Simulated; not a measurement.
Molecular dynamics of Ta9BN9Cl3

Input:

```yaml
crystal:
  lattice:
    - [5.944804, 0.0, 0.0]
    - [-0.838657, 5.88535, 0.0]
    - [0.0, 0.0, 17.837854]
  atoms:
    - { symbol: Ta, position: [0.0, 0.0, 0.0560606] }
    - { symbol: Ta, position: [0.1868504, 0.52045026, 0.09761599] }
    - { symbol: Ta, position: [0.51975012, 0.18826458, 0.09762062] }
    - { symbol: "N", position: [0.27638074, 0.8825541, 0.08511956] }
    - { symbol: "N", position: [0.5, 0.5, 0.0560606] }
    - { symbol: "N", position: [0.88129003, 0.2756393, 0.08402498] }
    - { symbol: Ta, position: [0.69418794, 0.69542637, 0.13917765] }
    - { symbol: Ta, position: [0.89625667, 0.23027992, 0.20319698] }
    - { symbol: Ta, position: [0.23052377, 0.90236577, 0.20338532] }
    - { symbol: "N", position: [-0.01556287, 0.59771793, 0.18870173] }
    - { symbol: "N", position: [0.25334395, 0.25656861, 0.17395453] }
    - { symbol: "N", position: [0.59496329, -0.01514191, 0.1895342] }
    - { symbol: Ta, position: [0.44516441, 0.43413999, 0.25617427] }
    - { symbol: Ta, position: [0.61241604, 0.94795194, 0.30587548] }
    - { symbol: Ta, position: [0.94387716, 0.63003985, 0.30300744] }
    - { symbol: "N", position: [0.7207009, 0.32469576, 0.30264531] }
    - { symbol: "N", position: [0.96005049, 0.96621931, 0.2769439] }
    - { symbol: "N", position: [0.32073318, 0.70482216, 0.29533215] }
    - { symbol: B, position: [0.29166573, -0.01916745, 0.43064141] }
    - { symbol: Cl, position: [0.58023076, -0.08304679, 0.45062953] }
    - { symbol: Cl, position: [0.20793226, 0.21477098, 0.47785872] }
    - { symbol: Cl, position: [0.07489987, -0.2746348, 0.43930355] }
basis:
  ecutwfc: 420.0
kpoints:
  mp_grid: { grid: [2, 2, 1] }
hamiltonian:
  xc: pbesol
  pseudopotentials: { kind: paw, paw: { folder: soft_1 } }
scf:
  occupations: { method: fermi_dirac, width: 0.05 }
  lower_state_search: "off"
md:
  timestep: 1
  n_steps: 220
  ensemble: nvt_langevin
  temperature: 300.0
  initial_velocities: maxwell_boltzmann
  seed: 119446
  friction: 0.01
  constraints: [{ sites: [0, 4] }]
```

Launched with:

```bash
$ dft run input.yaml --threads 2 --pin off --max-ram 5120MiB --backend cpu --events-out ev --progress --plain --runs-dir out
```

It starts from a partly relaxed structure (largest force component 0.67 eV/Å).

Output, in part (step lines):

```
md step     0: t =     0.00 fs  T =   300.0 K  F+E_penalty+E_count = -95023.58232779 eV  E_kin = 0.775560 eV  (15 SCF iters)
md step     1: t =     1.00 fs  T =   305.8 K  F+E_penalty+E_count = -95023.58225011 eV  E_kin = 0.790649 eV  (9 SCF iters)
md step     2: t =     2.00 fs  T =   304.3 K  F+E_penalty+E_count = -95023.57354641 eV  E_kin = 0.786787 eV  (8 SCF iters)
md step     3: t =     3.00 fs  T =   301.8 K  F+E_penalty+E_count = -95023.55632664 eV  E_kin = 0.780192 eV  (8 SCF iters)
md step     4: t =     4.00 fs  T =   326.8 K  F+E_penalty+E_count = -95023.53153959 eV  E_kin = 0.844901 eV  (8 SCF iters)
md step     5: t =     5.00 fs  T =   317.4 K  F+E_penalty+E_count = -95023.50041836 eV  E_kin = 0.820422 eV  (5 SCF iters)
md step     6: t =     6.00 fs  T =   288.5 K  F+E_penalty+E_count = -95023.46488505 eV  E_kin = 0.745906 eV  (6 SCF iters)
md step     7: t =     7.00 fs  T =   280.0 K  F+E_penalty+E_count = -95023.42693266 eV  E_kin = 0.723802 eV  (6 SCF iters)
[... lines left out ...]
md step   220: t =   220.00 fs  T =   388.2 K  F+E_penalty+E_count = -95023.41423362 eV  E_kin = 1.003604 eV  (7 SCF iters)
```

The steps, from the saved trajectory:

| time (fs) | T (K) | potential energy less start (eV) |
| --- | --- | --- |
| 0 | 300 | 0.000 |
| 7 | 280 | 0.155 |
| 14 | 208 | 0.338 |
| 21 | 229 | 0.303 |
| 28 | 277 | 0.328 |
| 35 | 273 | 0.485 |
| 42 | 232 | 0.576 |
| 49 | 240 | 0.565 |
| 56 | 230 | 0.553 |
| 63 | 261 | 0.468 |
| 70 | 327 | 0.294 |
| 77 | 335 | 0.217 |
| 84 | 390 | 0.054 |
| 91 | 404 | -0.104 |
| 98 | 364 | 0.020 |
| 105 | 332 | 0.194 |
| 112 | 361 | 0.098 |
| 119 | 373 | 0.087 |
| 126 | 328 | 0.180 |
| 133 | 260 | 0.273 |
| 140 | 200 | 0.359 |
| 147 | 223 | 0.352 |
| 154 | 270 | 0.236 |
| 161 | 312 | 0.215 |
| 168 | 321 | 0.246 |
| 175 | 336 | 0.197 |
| 182 | 313 | 0.255 |
| 189 | 269 | 0.323 |
| 196 | 319 | 0.180 |
| 203 | 333 | 0.169 |
| 210 | 274 | 0.282 |
| 217 | 321 | 0.222 |

The run went to its last step. A run of 0.22 ps of so small a system gives no equilibrium averages. Limits of this set-up: coarse k mesh, thin slab, slab without dipole correction, no dispersion correction for a molecule that may bind weakly, PAW files made for another functional, a typed lattice constant that wasn't relaxed here.

Mean squared displacements from the first frame to the last: Ta 0.01 Å², N 0.02 Å², B 0.42 Å², Cl 0.44 Å².

Last frame:

```xyz
22
Lattice="5.9448 0.0000 0.0000 -0.8387 5.8853 0.0000 0.0000 0.0000 17.8379" Properties=species:S:1:pos:R:3
Ta 0.000 0.000 1.000
Ta 0.606 3.041 1.686
Ta 2.929 1.141 1.737
N 0.936 5.230 1.422
N 2.553 2.943 1.000
N 5.004 1.656 1.357
Ta 3.498 4.043 2.396
Ta 5.142 1.334 3.536
Ta 0.594 5.288 3.501
N -0.658 3.563 3.240
N 1.299 1.542 3.031
N 3.514 -0.079 3.297
Ta 2.266 2.441 4.550
Ta 2.793 5.536 5.443
Ta 5.079 3.727 5.383
N 3.995 1.847 5.415
N 4.950 5.649 4.800
N 1.214 4.034 5.141
B 2.147 0.075 7.206
Cl 3.686 -0.399 8.031
Cl 1.570 1.720 7.698
Cl 0.783 -1.261 7.811
```

The run took 25 min on 2 threads of Arm Neoverse V1 (shared host), peak memory 1.3 GiB.
